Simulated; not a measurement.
**BaTe3Mo3: one candidate of a structure search**

Where does this trial cell of BaTe3Mo3 go when cell and atoms are let free?

Program: an electronic-structure code. Level of theory: DFT PBE, scalar-relativistic, plane waves, PAW. These are calculated values, not measurements.

## (1) The starting structure

It takes space group Pm-3m (No. 221, cubic). The conventional cell has a = 5.889 Å, b = 5.889 Å, c = 5.889 Å, α = 90.00°, β = 90.00°, γ = 90.00°. Ba (site symmetry m-3m) has 6 Mo at 2.94 Å as nearest neighbours. Te (site symmetry 4/mmm) has 4 Mo at 2.94 Å as nearest neighbours. Around Mo (site symmetry 4/mmm) lie 2 Ba at 2.94 Å and 4 Te at 2.94 Å.

Structure file:

```
CELL_PARAMETERS angstrom
5.88915 0.00000 0.00000
0.00000 5.88915 0.00000
0.00000 0.00000 5.88915
ATOMIC_POSITIONS crystal
Ba 0.00000 0.00000 0.00000
Te 0.00000 0.50000 0.50000
Te 0.50000 0.00000 0.50000
Te 0.50000 0.50000 0.00000
Mo 0.50000 0.00000 0.00000
Mo 0.00000 0.50000 0.00000
Mo 0.00000 0.00000 0.50000
```

A structure generator made this guess: species swapped into a database cell of Ca3AsBr3 (Pm-3m, No. 221), with Mo on the Ca sites, Ba on the As sites and Te on the Br sites. Its size is a rough estimate.

## (2) A first look at the guess

The input, input.yaml:

```yaml
crystal:
  lattice:
    - [5.88914854, 0.0, 0.0]
    - [0.0, 5.88914854, 0.0]
    - [0.0, 0.0, 5.88914854]
  atoms:
    - { symbol: Ba, position: [0.0, 0.0, 0.0] }
    - { symbol: Te, position: [0.0, 0.5, 0.5] }
    - { symbol: Te, position: [0.5, 0.0, 0.5] }
    - { symbol: Te, position: [0.5, 0.5, 0.0] }
    - { symbol: Mo, position: [0.5, 0.0, 0.0] }
    - { symbol: Mo, position: [0.0, 0.5, 0.0] }
    - { symbol: Mo, position: [0.0, 0.0, 0.5] }
basis:
  ecutwfc: 420
kpoints:
  mp_grid: { grid: [4, 4, 4] }
hamiltonian:
  xc: pbe
scf:
  occupations: { method: gaussian, width: 0.1 }
  lower_state_search: "off"
output:
  forces: true
  stress: true
  eigenvalues: true
```

On the command line:

```bash
$ dft run input.yaml --threads 1 --pin off --max-ram 2048MiB --backend cpu --events-out ev --progress --plain --runs-dir out
```

Log, shortened:

```text
[...]
SCF converged after 7 iterations
Free energy (F): -41749.207470 eV
[...]
E sigma→0 (E₀):  -41749.179417 eV
Entropy (-TS):   -0.056106 eV (-8.015 meV/atom)
Fermi energy:    10.610903 eV
[...]
--- Forces (eV/Å), atoms counted from 1 ---
  atom   1  Ba    -0.00000000    -0.00000000     0.00000000
  atom   2  Te     0.00000000    -0.00000000     0.00000000
  atom   3  Te     0.00000000    -0.00000000     0.00000000
  atom   4  Te     0.00000000     0.00000000    -0.00000000
  atom   5  Mo     0.00000000    -0.00000000    -0.00000000
  atom   6  Mo     0.00000000    -0.00000000     0.00000000
  atom   7  Mo     0.00000000    -0.00000000    -0.00000000
[...]
--- Stress (GPa, compression-positive) ---
       -6.839949      -0.000000       0.000000
       -0.000000      -6.839949       0.000000
        0.000000       0.000000      -6.839949
  P = ⅓ Tr σ = -6.8399 GPa (-68.399 kbar)
--- Band table (eV; the first three rows and the last of 10) ---
[...]
```

It took 8.7 s on 1 thread of Arm Neoverse V1, shared host; peak memory 0.48 GiB.

The probe gives pressure -6.8 GPa, largest force 0.00 eV/Å, gap on this mesh none (metal). A cheap, loose relaxation comes first.

## (3) A loose first relaxation

input.yaml, as its differences from that of step 2:

```diff
@@ -26 +26,6 @@
   eigenvalues: true
+relax:
+  adjacent_minimum: "off"
+  f_tol: 0.04
+  max_steps: 70
+  cell: { stress_tol: 0.4 }
```

On the command line:

```bash
$ dft run input.yaml --threads 1 --pin off --max-ram 2048MiB --backend cpu --events-out ev --progress --plain --runs-dir out
```

Log:

```text
Warning: RAYON_NUM_THREADS=1 ignored (pool sized by the plan → 1); use --threads N
Engine: dft, aarch64-unknown-linux-gnu
Pseudopotentials: kind: paw
Pseudopotential: Ba, paw, valence charge 10, recommended cutoff 420 eV (normal), Ba.paw
Pseudopotential: Te, paw, valence charge 16, recommended cutoff 420 eV (normal), Te.paw
Pseudopotential: Mo, paw, valence charge 14, recommended cutoff 420 eV (normal), Mo.paw
Functional definition: PBE
  parameter kappa = 0.804
  parameter beta = 0.06672455060314922
  exchange = pbe_x(kappa = kappa, mu = beta*pi^2/3)
  correlation = pbe_c(beta = beta)
Crystal: 7 atoms, lattice volume = 204.248 Å³
Basis set: ecut = 420 eV, 3911 PW (Γ), exchange–correlation on 80×80×80 points (8 copies of the dense FFT grid, shifted against one another)
Bands: 60, of which v1, the nominal top of the filled ones, is band 50 counted from 1 (49 counted from 0)
Symmetry: 48 space group operations
Space group: Pm-3m (ITA 221), of the structure as read, at distance tolerance 5.9e-5 Å
k-points: 10 of 64
Non-local potential: Ba, projectors of the file, l = 0: 3, l = 1: 2, l = 2: 2, l = 3: 2
Non-local potential: Te, projectors of the file, l = 0: 2, l = 1: 2, l = 2: 2, l = 3: 2
Non-local potential: Mo, projectors of the file, l = 0: 3, l = 1: 2, l = 2: 2, l = 3: 1
PAW form: soft (Blöchl's): semilocal exchange-correlation on the pseudo side does not see the compensation charge
PAW one-centre angular grid: Ba, 194 points (default); XC on 64 Gauss nodes
PAW one-centre angular grid: Te, 590 points (default); XC on 64 Gauss nodes
PAW one-centre angular grid: Mo, 590 points (default); XC on 64 Gauss nodes
Initial density: superposition of atomic densities (neutral atoms: chi_scale 0, normalization atom), corrected by the library's trained network
Initial wavefunctions: pseudopotential atomic-orbital guess
Functional: x = pbe(κ = 0.804, μ = 0.2195149727645171), c = pbe(β = 0.06672455060314922)
SCF iter   1: F=—  HF=-41749.236056 eV  |F-HF|=—  |Δ(HF+E_count)|=         —  Δρ=1.26e-2  dr2=2.50e-1  ethr=1.77e-3  ⟨swp⟩=7.9  Hψ=2388  notcnv=0
preconditioner: auto → LDOS  [metal: Δε(μ)=0.040 eV  Ē_g=5.890 eV  σ=0.100 eV  W_gap=0.22  n_scr=56 (ndim 8)  ℏωp=17.2 eV  f_vac=0.030  D(μ)=10.04/eV (n_scr^D=80)  β→1.0]
SCF iter   2: F=—  HF=-41749.218608 eV  |F-HF|=—  |Δ(HF+E_count)|=   1.74e-2  Δρ=5.51e-3  dr2=4.45e-2  ethr=2.50e-4  ⟨swp⟩=2.6  Hψ=1088  notcnv=0  defer=18
SCF iter   3: F=—  HF=-41749.209809 eV  |F-HF|=—  |Δ(HF+E_count)|=   8.80e-3  Δρ=2.55e-3  dr2=1.19e-2  ethr=4.45e-5  ⟨swp⟩=2.0  Hψ=1087  notcnv=0  defer=18
SCF iter   4: F=—  HF=-41749.207758 eV  |F-HF|=—  |Δ(HF+E_count)|=   2.05e-3  Δρ=9.76e-4  dr2=1.98e-3  ethr=1.19e-5  ⟨swp⟩=1.5  Hψ=645  notcnv=0  defer=18
SCF iter   5: F=—  HF=-41749.207467 eV  |F-HF|=—  |Δ(HF+E_count)|=   2.91e-4  Δρ=1.95e-4  dr2=6.26e-5  ethr=1.98e-6  ⟨swp⟩=2.0  Hψ=959  notcnv=0  defer=18
SCF iter   6: F=—  HF=-41749.207470 eV  |F-HF|=—  |Δ(HF+E_count)|=   2.56e-6  Δρ=2.01e-5  dr2=5.94e-7  ethr=6.26e-8  ⟨swp⟩=2.0  Hψ=932  notcnv=0  defer=18
SCF iter   7: F=-41749.207470 eV  HF=-41749.207470 eV  |F-HF|=2.74e-9  |Δ(HF+E_count)|=   1.57e-7  Δρ=3.53e-6  dr2=1.78e-8  ethr=1.00e-10  ⟨swp⟩=10.0  Hψ=3148  notcnv=0
SCF 1 converged in 7 iterations: F = -41749.207470 eV  dr2 = 1.78e-8
relax step   1: F+E_penalty+E_count = -41749.20746980 eV  Δ(F+E_penalty+E_count) = +0.000e0 eV  max|allowed force component| = 1.204e-28 eV/Å  Δτ_max = 0.0000 Å  P = -6.840 GPa  Ω = 204.248 Å³  (7 SCF iters, dr2 threshold 1.00e-7 eV, accepted)
Crystal: 7 atoms, lattice volume = 175.809 Å³
Basis set: ecut = 420 eV, 3407 PW (Γ), exchange–correlation on 80×80×80 points (8 copies of the dense FFT grid, shifted against one another)
Initial density: handed on by an earlier stage of this run
Initial wavefunctions: those handed on with the density
iter 1 solved again at ethr=1.17e-3 eV; its pass at ethr=3.10e-3 eV (dr2=1.17e0 eV) is discarded
SCF iter   1: F=—  HF=-41750.031500 eV  |F-HF|=—  |Δ(HF+E_count)|=         —  Δρ=1.22e-2  dr2=1.17e0  ethr=1.17e-3  ⟨swp⟩=1.0  Hψ=3081  notcnv=0
preconditioner: auto → LDOS  [metal: Δε(μ)=0.010 eV  Ē_g=6.404 eV  σ=0.100 eV  W_gap=0.05  n_scr=32 (ndim 8)  ℏωp=18.6 eV  f_vac=0.016  D(μ)=10.34/eV (n_scr^D=92)  β→1.0]
SCF iter   2: F=—  HF=-41749.798935 eV  |F-HF|=—  |Δ(HF+E_count)|=   2.33e-1  Δρ=5.85e-3  dr2=6.45e-2  ethr=1.17e-3  ⟨swp⟩=2.9  Hψ=918  notcnv=0
SCF iter   3: F=—  HF=-41749.795021 eV  |F-HF|=—  |Δ(HF+E_count)|=   3.91e-3  Δρ=1.74e-3  dr2=6.18e-3  ethr=6.45e-5  ⟨swp⟩=2.0  Hψ=1129  notcnv=0  defer=3
SCF iter   4: F=—  HF=-41749.795607 eV  |F-HF|=—  |Δ(HF+E_count)|=   5.85e-4  Δρ=8.33e-4  dr2=2.07e-3  ethr=6.18e-6  ⟨swp⟩=2.4  Hψ=1069  notcnv=0  defer=3
SCF iter   5: F=—  HF=-41749.795253 eV  |F-HF|=—  |Δ(HF+E_count)|=   3.53e-4  Δρ=3.40e-4  dr2=1.89e-4  ethr=2.07e-6  ⟨swp⟩=2.6  Hψ=957  notcnv=0  defer=3
SCF iter   6: F=—  HF=-41749.795192 eV  |F-HF|=—  |Δ(HF+E_count)|=   6.11e-5  Δρ=9.92e-5  dr2=2.87e-5  ethr=1.89e-7  ⟨swp⟩=2.0  Hψ=1078  notcnv=0  defer=3
SCF iter   7: F=—  HF=-41749.795187 eV  |F-HF|=—  |Δ(HF+E_count)|=   5.14e-6  Δρ=3.13e-5  dr2=1.42e-6  ethr=2.87e-8  ⟨swp⟩=2.1  Hψ=1050  notcnv=0  defer=3
SCF iter   8: F=-41749.795188 eV  HF=-41749.795188 eV  |F-HF|=5.85e-8  |Δ(HF+E_count)|=   4.36e-7  Δρ=8.73e-6  dr2=5.58e-8  ethr=7.00e-10  ⟨swp⟩=9.9  Hψ=2777  notcnv=0
SCF 2 converged in 8 iterations: F = -41749.795188 eV  dr2 = 5.58e-8
relax step   2: F+E_penalty+E_count = -41749.79518761 eV  Δ(F+E_penalty+E_count) = -5.877e-1 eV  max|allowed force component| = 1.553e-29 eV/Å  Δτ_max = 0.0000 Å  P = +1.421 GPa  Ω = 175.809 Å³  energy of the carried Pulay correction = +3.609e-3 eV  (8 SCF iters, dr2 threshold 7.00e-7 eV, accepted)
Crystal: 7 atoms, lattice volume = 180.121 Å³
Basis set: ecut = 420 eV, 3575 PW (Γ), exchange–correlation on 80×80×80 points (8 copies of the dense FFT grid, shifted against one another)
iter 1 solved again at ethr=3.65e-5 eV; its pass at ethr=3.10e-3 eV (dr2=3.65e-2 eV) is discarded
SCF iter   1: F=—  HF=-41749.815496 eV  |F-HF|=—  |Δ(HF+E_count)|=         —  Δρ=2.17e-3  dr2=3.66e-2  ethr=3.65e-5  ⟨swp⟩=1.1  Hψ=2848  notcnv=0
preconditioner: auto → LDOS  [metal: Δε(μ)=0.045 eV  Ē_g=6.341 eV  σ=0.100 eV  W_gap=0.24  n_scr=32 (ndim 8)  ℏωp=18.4 eV  f_vac=0.021  D(μ)=13.77/eV (n_scr^D=170)  β→1.0]
SCF iter   2: F=—  HF=-41749.808435 eV  |F-HF|=—  |Δ(HF+E_count)|=   7.06e-3  Δρ=7.55e-4  dr2=8.84e-4  ethr=3.65e-5  ⟨swp⟩=2.0  Hψ=711  notcnv=0
SCF iter   3: F=—  HF=-41749.808632 eV  |F-HF|=—  |Δ(HF+E_count)|=   1.97e-4  Δρ=2.09e-4  dr2=1.71e-4  ethr=8.84e-7  ⟨swp⟩=2.0  Hψ=1071  notcnv=0
SCF iter   4: F=—  HF=-41749.808579 eV  |F-HF|=—  |Δ(HF+E_count)|=   5.26e-5  Δρ=9.00e-5  dr2=1.20e-5  ethr=1.71e-7  ⟨swp⟩=2.9  Hψ=1180  notcnv=0
SCF iter   5: F=—  HF=-41749.808579 eV  |F-HF|=—  |Δ(HF+E_count)|=   7.37e-7  Δρ=3.92e-5  dr2=5.04e-6  ethr=1.20e-8  ⟨swp⟩=2.0  Hψ=1103  notcnv=0
SCF iter   6: F=-41749.808577 eV  HF=-41749.808578 eV  |F-HF|=3.06e-7  |Δ(HF+E_count)|=   9.59e-7  Δρ=1.39e-5  dr2=3.89e-7  ethr=7.00e-10  ⟨swp⟩=5.8  Hψ=2877  notcnv=0
SCF 3 converged in 6 iterations: F = -41749.808577 eV  dr2 = 3.89e-7
relax step   3: F+E_penalty+E_count = -41749.80857731 eV  Δ(F+E_penalty+E_count) = -1.339e-2 eV  max|allowed force component| = 1.546e-29 eV/Å  Δτ_max = 0.0000 Å  P = -0.342 GPa  Ω = 180.121 Å³  energy of the carried Pulay correction = +3.028e-3 eV  (6 SCF iters, dr2 threshold 7.00e-7 eV, accepted)
Initial wavefunctions: pseudopotential atomic-orbital guess (no wavefunctions were taken with the density)
iter 1 solved again at ethr=5.01e-8 eV; its pass at ethr=3.10e-3 eV (dr2=5.01e-5 eV) is discarded
SCF iter   1: F=—  HF=-41749.805501 eV  |F-HF|=—  |Δ(HF+E_count)|=         —  Δρ=1.43e-4  dr2=5.44e-6  ethr=5.01e-8  ⟨swp⟩=4.2  Hψ=4504  notcnv=0
preconditioner: auto → LDOS  [metal: Δε(μ)=0.067 eV  Ē_g=6.333 eV  σ=0.100 eV  W_gap=0.35  n_scr=32 (ndim 8)  ℏωp=18.4 eV  f_vac=0.020  D(μ)=12.84/eV (n_scr^D=146)  β→1.0]
SCF iter   2: F=—  HF=-41749.805471 eV  |F-HF|=—  |Δ(HF+E_count)|=   3.00e-5  Δρ=3.14e-5  dr2=1.38e-6  ethr=5.44e-9  ⟨swp⟩=2.0  Hψ=1105  notcnv=0
SCF iter   3: F=—  HF=-41749.805470 eV  |F-HF|=—  |Δ(HF+E_count)|=   7.99e-7  Δρ=8.76e-6  dr2=1.07e-7  ethr=1.38e-9  ⟨swp⟩=2.0  Hψ=1087  notcnv=0
SCF iter   4: F=—  HF=-41749.805470 eV  |F-HF|=—  |Δ(HF+E_count)|=   3.12e-8  Δρ=2.50e-6  dr2=1.97e-8  ethr=1.07e-10  ⟨swp⟩=2.0  Hψ=1068  notcnv=0
SCF iter   5: F=-41749.805470 eV  HF=-41749.805470 eV  |F-HF|=3.00e-9  |Δ(HF+E_count)|=   2.93e-9  Δρ=1.20e-6  dr2=3.96e-9  ethr=4.48e-12  ⟨swp⟩=6.8  Hψ=2734  notcnv=0
SCF 4 converged in 5 iterations: F = -41749.805470 eV  dr2 = 3.96e-9
relax step   4: F+E_penalty+E_count = -41749.80547008 eV  Δ(F+E_penalty+E_count) = +3.107e-3 eV  max|allowed force component| = 9.711e-30 eV/Å  Δτ_max = 0.0000 Å  P = -0.342 GPa  Ω = 180.121 Å³  stress off target by 3.42e-1 GPa  SCF on the basis re-selected at this cell (its energy is not comparable with the rows above)  (5 SCF iters)
basis re-selected at this cell: Δ(F+E_penalty+E_count) = +3.107e-3 eV, ΔP = -0.001 GPa vs the last step (what re-selecting the basis moved, of the pressure what is left beyond the Pulay correction that the steps carried, after the strain that the cell walked since its last selection, with what the two solves' SCF thresholds leave and, on support functions, any second-order correction that the steps lacked; it is no measure of the basis error at this ecutwfc). This SCF's stress stands 3.42e-1 GPa from its target on what of the cell is left free (relax.cell.stress_tol is 4.00e-1 GPa) and its largest allowed force component is 9.71e-30 eV/Å (relax.f_tol is 4.00e-2 eV/Å): within both
SCF converged after 5 iterations
Free energy (F): -41749.805470 eV
Harris-Foulkes:  -41749.805470 eV  (|F-HF|=3.00e-9)
Internal energy: -41749.741257 eV  (E = F + TS)
E sigma→0 (E₀):  -41749.773363 eV
Entropy (-TS):   -0.064213 eV (-9.173 meV/atom)
Fermi energy:    12.647607 eV
--- Per-component energies (eV) ---
  E_band       = -1121.933661
  E_kinetic    = 2043.911688
  E_local      = -7317.755031  (includes V_loc(G=0)·N_el)
  E_nonlocal   = -429.443176
  E_hartree    = 3665.264272
  E_xc         = -1087.906164
  E_vxc        = -1131.270184  (∫ρ·V_xc dr)
  E_paw        = -28824.661938  (= ΣΔE_a)
  E_vpaw       = -1617.902738  (= ΣTr[D̂ρ^β])
  E_aug_tail   = -0.000393  (compensation charges beyond the density's cutoff)
  E_ewald      = -9799.150514
  E_smearing   = -0.064213  (= −TS)
  E_closure    = -0.000000  (closes the sum)
  Σ components = -41749.805470   (vs F -41749.805470, Δ=0.00e0)
--- Forces (eV/Å), atoms counted from 1 ---
  atom   1  Ba     0.00000000    -0.00000000    -0.00000000
  atom   2  Te     0.00000000    -0.00000000    -0.00000000
  atom   3  Te     0.00000000    -0.00000000    -0.00000000
  atom   4  Te     0.00000000    -0.00000000     0.00000000
  atom   5  Mo    -0.00000000    -0.00000000     0.00000000
  atom   6  Mo    -0.00000000     0.00000000     0.00000000
  atom   7  Mo    -0.00000000     0.00000000    -0.00000000
  max |Σ_I F_I| component: 1.18e-29 eV/Å
--- Stress (GPa, compression-positive) ---
       -0.342308       0.000000       0.000000
        0.000000      -0.342308       0.000000
        0.000000       0.000000      -0.342308
  P = ⅓ Tr σ = -0.3423 GPa (-3.423 kbar)
--- Band table (eV; the first three rows and the last of 10) ---
  k-point 0: bands = ["-48.1189", "-48.1165", "-48.1165", "-24.6826", "-24.6807", "-24.6807", "-24.6726", "-24.6726", "-24.6708", "-24.6640", "-24.6640", "-24.6640", "-24.6577", "-24.6577", "-24.6577", "-24.6411", "-24.6411", "-24.6411", "-22.3811", "-22.3811", "-22.3811", "-22.3770", "-22.3770", "-22.3770", "-22.0828", "-22.0828", "-22.0828", "-14.1110", "0.1198", "0.3757", "0.3757", "0.3757", "1.2036", "1.2036", "8.5955", "8.5955", "8.5955", "9.9894", "9.9894", "9.9894", "10.1378", "10.1378", "10.1378", "11.0321", "11.0321", "11.8303", "11.8303", "11.8303", "11.8540", "11.8540", "11.8540", "11.9151", "12.1455", "12.8010", "12.8010", "13.1367", "13.1367", "13.1367", "14.4201", "14.4201"]
  k-point 1: bands = ["-48.1186", "-48.1168", "-48.1165", "-24.6854", "-24.6835", "-24.6813", "-24.6763", "-24.6757", "-24.6719", "-24.6640", "-24.6632", "-24.6632", "-24.6588", "-24.6588", "-24.6577", "-24.6413", "-24.6413", "-24.6411", "-22.3802", "-22.3802", "-22.3773", "-22.3773", "-22.3721", "-22.3683", "-22.0875", "-22.0827", "-22.0827", "-14.0847", "-0.0506", "0.3681", "0.3681", "0.4885", "1.1430", "1.3174", "8.1287", "8.4618", "8.4618", "8.9917", "9.6423", "9.6423", "10.0568", "10.7623", "10.8955", "10.8955", "11.0559", "11.0599", "11.0599", "11.5023", "11.7300", "12.4861", "12.5961", "12.7450", "12.7450", "12.7745", "13.1370", "13.2000", "13.2000", "13.6836", "14.4680", "15.4482"]
  k-point 2: bands = ["-48.1180", "-48.1173", "-48.1164", "-24.6909", "-24.6890", "-24.6813", "-24.6778", "-24.6772", "-24.6720", "-24.6640", "-24.6613", "-24.6613", "-24.6609", "-24.6609", "-24.6577", "-24.6415", "-24.6415", "-24.6411", "-22.3786", "-22.3786", "-22.3784", "-22.3784", "-22.3631", "-22.3596", "-22.0922", "-22.0825", "-22.0825", "-14.0581", "-0.2431", "0.3604", "0.3604", "0.7916", "0.9236", "1.4410", "7.7309", "8.2367", "8.3375", "8.3375", "9.6420", "9.6420", "10.1339", "10.3547", "10.4668", "10.4668", "11.0809", "11.5979", "11.6292", "11.9561", "11.9561", "12.5365", "12.5365", "12.5918", "12.7090", "13.1373", "13.3103", "13.5478", "13.5478", "13.9334", "15.6491", "16.3484"]
  k-point 9: bands = ["-48.1172", "-48.1172", "-48.1172", "-24.6938", "-24.6938", "-24.6938", "-24.6885", "-24.6885", "-24.6885", "-24.6617", "-24.6617", "-24.6617", "-24.6599", "-24.6599", "-24.6599", "-24.6439", "-24.6409", "-24.6409", "-22.3833", "-22.3833", "-22.3833", "-22.3379", "-22.3379", "-22.3379", "-22.1441", "-22.0639", "-22.0639", "-13.9530", "-0.0788", "-0.0788", "-0.0788", "1.2611", "1.2611", "1.2611", "7.3018", "7.3018", "7.3018", "7.3760", "8.5071", "8.5071", "8.5071", "11.0517", "11.0517", "12.5523", "12.5523", "12.5523", "12.5599", "12.5599", "12.5599", "13.4521", "13.4749", "13.8969", "13.8969", "14.0877", "14.0877", "14.0877", "14.7149", "14.7149", "14.7149", "15.7994"]
--- Relaxed structure (3 steps of the walk, 3 accepted, 1 SCFs on fresh bases) ---
  F+E_penalty+E_count = -41749.80547008 eV   max|allowed force component| = 9.711e-30 eV/Å   (the final SCF, on the basis selected at the relaxed cell)
  cell:  # Å, volume = 180.1212 Å³
    - [5.6474833868870205, -4.97531902300036e-34, 5.135813185032629e-34]
    - [1.6049416203226908e-35, 5.6474833868870205, -5.135813185032629e-34]
    - [5.135813185032629e-34, -5.135813185032629e-34, 5.6474833868870205]
  atoms:
    - { symbol: Ba, position: [-2.9245851489100126e-33, 2.8031167561430564e-34, 1.2458296693963298e-34] }
    - { symbol: Te, position: [1.6756409053390944e-33, 0.5, 0.5] }
    - { symbol: Te, position: [0.5, -1.5572870867463905e-34, 0.5] }
    - { symbol: Te, position: [0.5, 0.5, -4.983318677584823e-35] }
    - { symbol: Mo, position: [0.5, -4.609569776769147e-34, 1.681870053685975e-34] }
    - { symbol: Mo, position: [6.945500406887167e-34, 0.5, -6.22914834700272e-36] }
    - { symbol: Mo, position: [-4.391549584625954e-34, 1.8687445040946333e-35, 0.5] }
```

Wall time 40 s (1 thread of Arm Neoverse V1, shared host); peak memory 0.49 GiB.

The steps of the relaxation:

```csv
step,energy from step 1 (eV/cell),largest force component (eV/Å),pressure (GPa),volume (Å³)
1,0.0000,0.0000,-6.84,204.25
2,-0.5877,0.0000,1.42,175.81
3,-0.6011,0.0000,-0.34,180.12
4,-0.5980,0.0000,-0.34,180.12
```

Step 1 is the start. Step 4 repeats the geometry before it on a plane-wave basis chosen anew for that cell, so its energy need not be comparable with the rows above.

|  | before | after | change |
| --- | --- | --- | --- |
| a (Å) | 5.889 | 5.647 | -4.1 % |
| b (Å) | 5.889 | 5.647 | -4.1 % |
| c (Å) | 5.889 | 5.647 | -4.1 % |
| volume (Å³/atom) | 29.18 | 25.73 | -11.8 % |
| shortest distance (Å) | 2.945 | 2.824 | -4.1 % |
| space group (0.01 Å) | Pm-3m | Pm-3m | same |

Forces and stress were held to the start's 48 operations: a distortion of lower symmetry was not tested.

## (4) Spin check on a coarse mesh

The input, input.yaml:

```yaml
crystal:
  lattice:
    - [5.6474833869, 0.0, 0.0]
    - [0.0, 5.6474833869, 0.0]
    - [0.0, 0.0, 5.6474833869]
  atoms:
    - { symbol: Ba, position: [0.0, 0.0, 0.0] }
    - { symbol: Te, position: [0.0, 0.5, 0.5] }
    - { symbol: Te, position: [0.5, 0.0, 0.5] }
    - { symbol: Te, position: [0.5, 0.5, 0.0] }
    - { symbol: Mo, position: [0.5, 0.0, 0.0], spin: 1.0 }
    - { symbol: Mo, position: [0.0, 0.5, 0.0], spin: 1.0 }
    - { symbol: Mo, position: [0.0, 0.0, 0.5], spin: 1.0 }
basis:
  ecutwfc: 420
kpoints:
  mp_grid: { grid: [4, 4, 4] }
hamiltonian:
  xc: pbe
scf:
  occupations: { method: gaussian, width: 0.1 }
  lower_state_search: "off"
output:
  forces: true
  stress: true
  eigenvalues: true
  populations: true
magnetization:
  spin_polarized: true
```

On the command line:

```bash
$ dft run input.yaml --threads 1 --pin off --max-ram 2048MiB --backend cpu --events-out ev --progress --plain --runs-dir out
```

Log, shortened:

```text
[...]
SCF converged after 25 iterations
Magnetization: 6.7827 μB (53.3913 up, 46.6087 down)
Absolute magnetization: 7.1751 μB (∫|ρ↑−ρ↓|, with the PAW one-centre terms)
Spin contamination: 0.1369 ħ² per cell (⟨S²⟩ above its minimum at these occupations)
[...]
        0.000000      -0.000000       2.856009
  P = ⅓ Tr σ = 2.8560 GPa (28.560 kbar)
--- Band table (eV; the first three rows and the last of 20) ---
[...]
--- Löwdin populations: 7 sites ---
  site symbol       q [e]    m [muB]
     0     Ba      8.0202     0.1435
     1     Te     16.0372    -0.0796
     2     Te     16.0372    -0.0796
     3     Te     16.0372    -0.0796
     4     Mo     14.2942     2.2779
     5     Mo     14.2942     2.2779
     6     Mo     14.2942     2.2779
  spilling = 0.009856 (of n_electrons = 100.000000)
```

Run time: 46 s. Hardware: 1 thread of Arm Neoverse V1, shared host; peak memory 0.59 GiB.

Per atom:

| atom | moment in the atom's sphere (μB) | Löwdin electrons |
| --- | --- | --- |
| Ba1 | 0.09 | 8.02 |
| Te2 | -0.04 | 16.04 |
| Te3 | -0.04 | 16.04 |
| Te4 | -0.04 | 16.04 |
| Mo5 | 1.82 | 14.29 |
| Mo6 | 1.82 | 14.29 |
| Mo7 | 1.82 | 14.29 |

The Löwdin counts miss 0.99 of the 100 electrons, which the atomic orbitals do not span, so they are no charges.

The same cell is solved with trial moments on Mo. The largest site moment that stays is 1.82 μB and the cell's total 6.78 μB. The workflow keeps spin only above 0.25 μB on a site, so spin is kept from here on.

(Continued in part 2 of 3.)
